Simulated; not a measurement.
# Si2W: response to strain, part 2 of 2

Aim: deform Si2W (equal xx and yy strain of -3 %) and compute stress, forces and field gradients with LAPW, PAW and all-electron datasets made for the crystal.

DFT PBE; a database cell (COD). «Crystal datasets» are all-electron PAW datasets made for this crystal. Earlier steps stand in the parts before.

## 5. All-electron PAW on datasets made for the crystal

The input, input.yaml:

```yaml
crystal:
  lattice:
    - [-1.55782, 1.55782, 3.94]
    - [1.55782, -1.55782, 3.94]
    - [1.55782, 1.55782, -3.94]
  atoms:
    - { symbol: Si, position: [0.333, 0.333, 0.0] }
    - { symbol: Si, position: [0.667, 0.667, 0.0] }
    - { symbol: W, position: [0.0, 0.0, 0.0] }
kpoints:
  mp_grid: { grid: [11, 11, 14] }
scf:
  occupations: { method: fermi_dirac, width: 0.05 }
hamiltonian:
  xc: pbe
  pseudopotentials: { kind: all_electron, datasets: crystal }
output:
  forces: true
  stress: true
  eigenvalues: true
  efg: { contact_densities: true }
```

Started as:

```bash
> dft run input.yaml --threads 1 --pin off --max-ram 6144MiB --backend cpu --events-out ev --progress --plain --runs-dir out
```

What it wrote:

```text
Warning: crystal.symmetry: narrowed to the stabiliser of the k-point mesh — unitary ops 16 → 4; excluded 12 operations that carry a point of the 11×11×14 mesh (shift [0, 0, 0]) off the mesh (the run samples exactly the mesh kpoints.mp_grid names, as under crystal.symmetry.detect: false, and its converged state has the mesh's symmetry, not the crystal's; ε∞, the Born charges and the force constants of a linear response (`dielectric:` by the response, `phonons.method: dfpt`) are averaged over those of the crystal's operations that the state keeps within a tolerance, where `mesh_tensors`, `unaveraged_element` or `gamma_mean_max_change_ev_ang2` stands beside them; a row that `dielectric.field_direction` solves alone is averaged likewise, with nothing beside; a Γ-centred mesh of equal divisions is mapped onto itself by every operation and keeps the whole group, as does a half-shifted one under kpoints.further_shifts: images)
basis.fft_grid_basis auto: the FFT boxes are laid along the combinations [[1, 0, 1], [0, 1, 1], [0, 0, 1]] of the cell's own vectors, 3.116, 3.116 and 4.514 Å long. The dense box has 20×20×27 points. Along the cell's own vectors, as sized, it would have 27×27×27, 1.82 times as many. Of the 16 symmetry operations that the crystal satisfies within crystal.symmetry.tolerance (time reversal apart; of a slab, those that keep its plane) the dense box along the cell's own vectors carries 16, and the one as laid loses 12 of those. basis.fft_grid_basis: typed keeps the cell's own vectors: state it where this run's energies or levels are differenced outside the engine with another run's, or held beside a run that keeps those vectors.
hamiltonian.pseudopotentials.datasets: crystal makes datasets for this crystal and solves the spheres of its atoms anew in each pass: cutoff 320.0 eV, the density's 1280.0 eV; for an error of 0.50 meV an atom under PBE, 1.5 meV for the cell; an energy difference from a run of another recipe may be off by several times the error for the cell, under r2SCAN by more, where some 0.1 meV an atom stays at smaller errors; Si in spheres of 1.185 Å, 4 of its electrons in bands, 8 on its site; W in spheres of 1.376 Å, 6 of its electrons in bands, 22 on its site; only band paths and densities of states list, in semicore columns, the levels of the semicore shells that are solved separately: 2s of Si, 2p of Si, 4f of W, 5s of W, 5p of W
W: output.efg is read without spin–orbit coupling, which moves field gradients at and beside such atoms by some per cent and up to a factor of two; PAW files take it under magnetization.noncollinear and magnetization.spin_orbit
Engine: dft
Pseudopotentials: kind: all_electron
Pseudopotential: Si, paw, valence charge 12, recommended cutoff 320 eV (normal), Koelling and Harmon's equation, gaussian nucleus
Pseudopotential: W, paw, valence charge 28, recommended cutoff 320 eV (normal), Koelling and Harmon's equation, gaussian nucleus
Functional definition: PBE
  parameter kappa = 0.804
  parameter beta = 0.06672455060314922
  exchange = pbe_x(kappa = kappa, mu = beta*pi^2/3)
  correlation = pbe_c(beta = beta)
Crystal: 3 atoms, lattice volume = 38.246 Å³
Basis set: ecut = 320 eV, 511 PW (Γ), FFT grids on a1+a3, a2+a3, a3, exchange–correlation on 40×40×54 points (8 copies of the dense FFT grid, shifted against one another)
Bands: 11, of which v1, the nominal top of the filled ones, is band 7 counted from 1 (6 counted from 0)
Symmetry: 4 space group operations
k-points: 468 of 1694
Non-local potential: Si, projectors of the file, l = 0: 1, l = 1: 1
Non-local potential: W, projectors of the file, l = 0: 1, l = 1: 1, l = 2: 2
PAW form: soft (Blöchl's): semilocal exchange-correlation on the pseudo side does not see the compensation charge
PAW one-centre angular grid: Si, 110 points (default); XC on its mesh's 1951 points in the sphere
PAW one-centre angular grid: W, 590 points (default); XC on its mesh's 1823 points in the sphere
Initial density: superposition of atomic densities (neutral atoms: chi_scale 0, normalization atom)
Initial wavefunctions: pseudopotential atomic-orbital guess
Functional: x = pbe(κ = 0.804, μ = 0.2195149727645171), c = pbe(β = 0.06672455060314922)
iter 1 solved again at ethr=1.97e-2 eV; its pass at ethr=1.00e-1 eV (dr2=2.75e0 eV) is discarded
SCF iter   1: F=—  HF=-454988.387054 eV  |F-HF|=—  |Δ(HF+E_count)|=         —  Δρ=8.16e-2  dr2=3.52e0  ethr=1.97e-2  ⟨swp⟩=3.1  Hψ=33359  notcnv=0
preconditioner: auto → Kerker (q_TF=auto, 2.308 Å⁻¹)  [metal: Δε(μ)=0.003 eV  Ē_g=8.768 eV  σ=0.050 eV  W_gap=0.01  n_scr=10 (ndim 8)  ℏωp=22.5 eV  f_vac=0.000  D(μ)=0.73/eV (n_scr^D=2)]
SCF iter   2: F=—  HF=-454987.779255 eV  |F-HF|=—  |Δ(HF+E_count)|=   6.08e-1  Δρ=3.98e-2  dr2=6.88e-1  ethr=1.97e-2  ⟨swp⟩=2.1  Hψ=10341  notcnv=0  defer=9
iter 3 solved again at ethr=4.52e-4 eV; its pass at ethr=4.91e-3 eV (dr2=6.33e-2 eV) is discarded
SCF iter   3: F=—  HF=-454987.598686 eV  |F-HF|=—  |Δ(HF+E_count)|=   1.81e-1  Δρ=1.06e-2  dr2=7.15e-2  ethr=4.52e-4  ⟨swp⟩=2.5  Hψ=28918  notcnv=0  defer=94
eigensolver tolerance schedule calibrated: the retry pair's looser diagonalisation under-reported the residual by θ = 0.11 (0.11/decade); ethr = c·dr2/N_el runs at the constant in force after the calibration composes with the one it found (an armed cap, an earlier calibration), c = 8.2e-2
SCF iter   4: F=—  HF=-454987.596161 eV  |F-HF|=—  |Δ(HF+E_count)|=   2.52e-3  Δρ=2.30e-3  dr2=1.39e-3  ethr=4.18e-4  ⟨swp⟩=3.1  Hψ=12357  notcnv=0  defer=16
SCF iter   5: F=—  HF=-454987.594780 eV  |F-HF|=—  |Δ(HF+E_count)|=   1.38e-3  Δρ=1.65e-3  dr2=1.34e-3  ethr=8.11e-6  ⟨swp⟩=3.8  Hψ=12973  notcnv=0  defer=14
SCF iter   6: F=—  HF=-454987.594343 eV  |F-HF|=—  |Δ(HF+E_count)|=   4.37e-4  Δρ=5.50e-4  dr2=1.57e-4  ethr=7.86e-6  ⟨swp⟩=3.1  Hψ=14746  notcnv=0  defer=7
SCF iter   7: F=—  HF=-454987.594319 eV  |F-HF|=—  |Δ(HF+E_count)|=   2.41e-5  Δρ=1.80e-4  dr2=1.03e-5  ethr=9.19e-7  ⟨swp⟩=2.6  Hψ=8922  notcnv=0  defer=2
SCF iter   8: F=—  HF=-454987.594312 eV  |F-HF|=—  |Δ(HF+E_count)|=   6.42e-6  Δρ=6.44e-5  dr2=2.28e-6  ethr=6.02e-8  ⟨swp⟩=3.0  Hψ=11717  notcnv=0  defer=2
SCF iter   9: F=—  HF=-454987.594312 eV  |F-HF|=—  |Δ(HF+E_count)|=   7.92e-7  Δρ=1.34e-5  dr2=1.08e-7  ethr=1.33e-8  ⟨swp⟩=2.2  Hψ=8582  notcnv=0  defer=2
SCF iter  10: F=-454987.594312 eV  HF=-454987.594312 eV  |F-HF|=1.86e-9  |Δ(HF+E_count)|=   7.10e-9  Δρ=2.09e-6  dr2=2.72e-9  ethr=6.34e-10  ⟨swp⟩=3.6  Hψ=11560  notcnv=0  defer=1
SCF 1 converged in 10 iterations: F = -454987.594316 eV  dr2 = 2.72e-9
  Residual-converged pass: ⟨swp⟩=4.0  Hψ=12927  notcnv=0  max |occ|·‖R‖ = 6.5e-6 eV (tolerance 6.5e-6 eV)  dr2=3.32e-9  dr2_onsite=1.11e-9  max |Δocc| = 3.0e-9
SCF converged after 10 iterations
Free energy (F): -454987.594316 eV
Harris-Foulkes:  -454987.594316 eV  (|F-HF|=1.86e-9)
Internal energy: -454987.592114 eV  (E = F + TS)
E sigma→0 (E₀):  -454987.593215 eV
Entropy (-TS):   -0.002202 eV (-0.734 meV/atom)
Past the cutoff: the bands carry plane waves up to 1.75 times it, of which those up to 1.5 times it add -0.000146 eV an atom, each by itself; the spheres take 0.000044 eV an atom off the energy for waves past 1.75 times it
By the cutoff:   a pressure is off by up to 0.006 GPa (1.2 times the spheres' own share and the shells' term, over an atom's volume, and 0.004 GPa: a bound that held against runs at twice the plane waves)
Past the cutoffs: a stress includes 0.0057 GPa for waves and charges beyond them, in addition to the slope of what the spheres take
In the spheres:  the bands' charges fall short by 3.4e-7 e at most (sound up to 1e-3), those of shells solved beside the bands by 4.5e-7 e (sound up to 5e-4)
Fermi energy:    21.933646 eV
--- Per-component energies (eV) ---
  The terms above E_closure are by the made datasets' own strengths, without shells solved beside the bands.
--- Forces (eV/Å), atoms counted from 1 ---
  atom   1  Si    -0.00000321    -0.00000321     0.04676839
  atom   2  Si     0.00000321     0.00000321    -0.04676839
  atom   3  W     -0.00000000    -0.00000000     0.00000000
  max |Σ_I F_I| component: 2.37e-30 eV/Å
--- Stress (GPa, compression-positive) ---
       21.900788      -0.012710      -0.008844
       -0.012710      21.900788      -0.008844
       -0.008844      -0.008844       7.241781
  P = ⅓ Tr σ = 17.0145 GPa (170.145 kbar)
  It holds what live shells' own plane waves past their cutoff add
--- PAW observables at the nuclei: V_zz in 10²¹ V/m², potentials from the cell's mean, atoms counted from 1 ---
  atom   1  Si V_zz =    -0.489783   η = 0.0225   by run symmetry: allowed
            electrostatic potential = -1371.756312 V   contact ρ = 12818.711943 e/Å³
  atom   2  Si V_zz =    -0.489783   η = 0.0225   by run symmetry: allowed
            electrostatic potential = -1371.756312 V   contact ρ = 12818.711943 e/Å³
  atom   3  W  V_zz =    -7.699560   η = 0.0139   by run symmetry: allowed
            electrostatic potential = -14814.479191 V   contact ρ = 8817634.853464 e/Å³
--- Band table (eV; the first three rows and the last of 468) ---
  k-point 0: bands = ["7.2651", "14.5679", "17.6852", "18.2343", "19.0068", "19.0072", "22.7954", "24.5538", "25.1392"]
  k-point 1: bands = ["7.4430", "14.7395", "17.2792", "18.2930", "18.5191", "19.4067", "21.9526", "24.8716", "25.1172"]
  k-point 2: bands = ["7.9632", "15.2041", "16.6898", "17.5073", "18.4727", "19.8307", "20.3544", "24.7245", "25.8577"]
  k-point 467: bands = ["9.4794", "10.6031", "17.6758", "18.9161", "21.1208", "21.1986", "21.2576", "21.2656", "23.0395"]
```

Wall time 4.3 min (1 thread of Arm Neoverse V1, shared host); peak memory 3.2 GiB.

Read from it: pressure 17.01 GPa; no gap; largest force 0.047 eV/Å; Vzz Si1 -0.5, W3 -7.7 (10²¹ V/m²).

## 6. Stress and forces compared

Stress (GPa, compression positive):

| method | xx | yy | zz | yz | xz | xy |
| --- | --- | --- | --- | --- | --- | --- |
| LAPW | 21.90 | 21.90 | 7.25 | -0.01 | -0.01 | -0.01 |
| PAW | 21.98 | 21.98 | 7.34 | -0.01 | -0.01 | -0.01 |
| crystal datasets | 21.90 | 21.90 | 7.24 | -0.01 | -0.01 | -0.01 |

Forces (eV/Å):

| atom | LAPW x | LAPW y | LAPW z | PAW x | PAW y | PAW z | crystal datasets x | crystal datasets y | crystal datasets z |
| --- | --- | --- | --- | --- | --- | --- | --- | --- | --- |
| Si1 | 0.000 | 0.000 | 0.047 | 0.000 | 0.000 | 0.043 | 0.000 | 0.000 | 0.047 |
| Si2 | 0.000 | 0.000 | -0.047 | 0.000 | 0.000 | -0.043 | 0.000 | 0.000 | -0.047 |
| W3 | 0.000 | 0.000 | 0.000 | 0.000 | 0.000 | 0.000 | 0.000 | 0.000 | 0.000 |

```
          method  pressure (GPa)  largest force (eV/Å)  Vzz Si1 (10²¹ V/m²)  Vzz W3 (10²¹ V/m²)  SCF cycles, all passes
            LAPW           17.02                 0.047                    –                   –                       9
             PAW           17.10                 0.043                -0.50               -7.84                       6
crystal datasets           17.01                 0.047                -0.49               -7.70                      10
```

## 7. Outcome

This closing draws on all 2 parts.

| quantity | value |
| --- | --- |
| pressure | LAPW 17.02, PAW 17.10, crystal datasets 17.01 GPa |
| largest shear or deviatoric stress (LAPW) | 9.77 GPa |

The largest part of the stress beyond the pressure is 9.77 GPa in size, in the zz component; the atoms are carried along and not relaxed. No run of the undeformed cell stands beside it, so the pressure holds what the given cell had before the change. PAW: stress within 0.09 GPa of LAPW, forces within 4 meV/Å. Crystal datasets: stress within 0.01 GPa of LAPW, forces within 1 meV/Å. Spin-orbit coupling is left out, though the cell holds W; in elements this heavy it can shift bands and gaps by tenths of an eV. The k mesh doesn't keep the crystal's whole symmetry, which leaves small spurious terms.
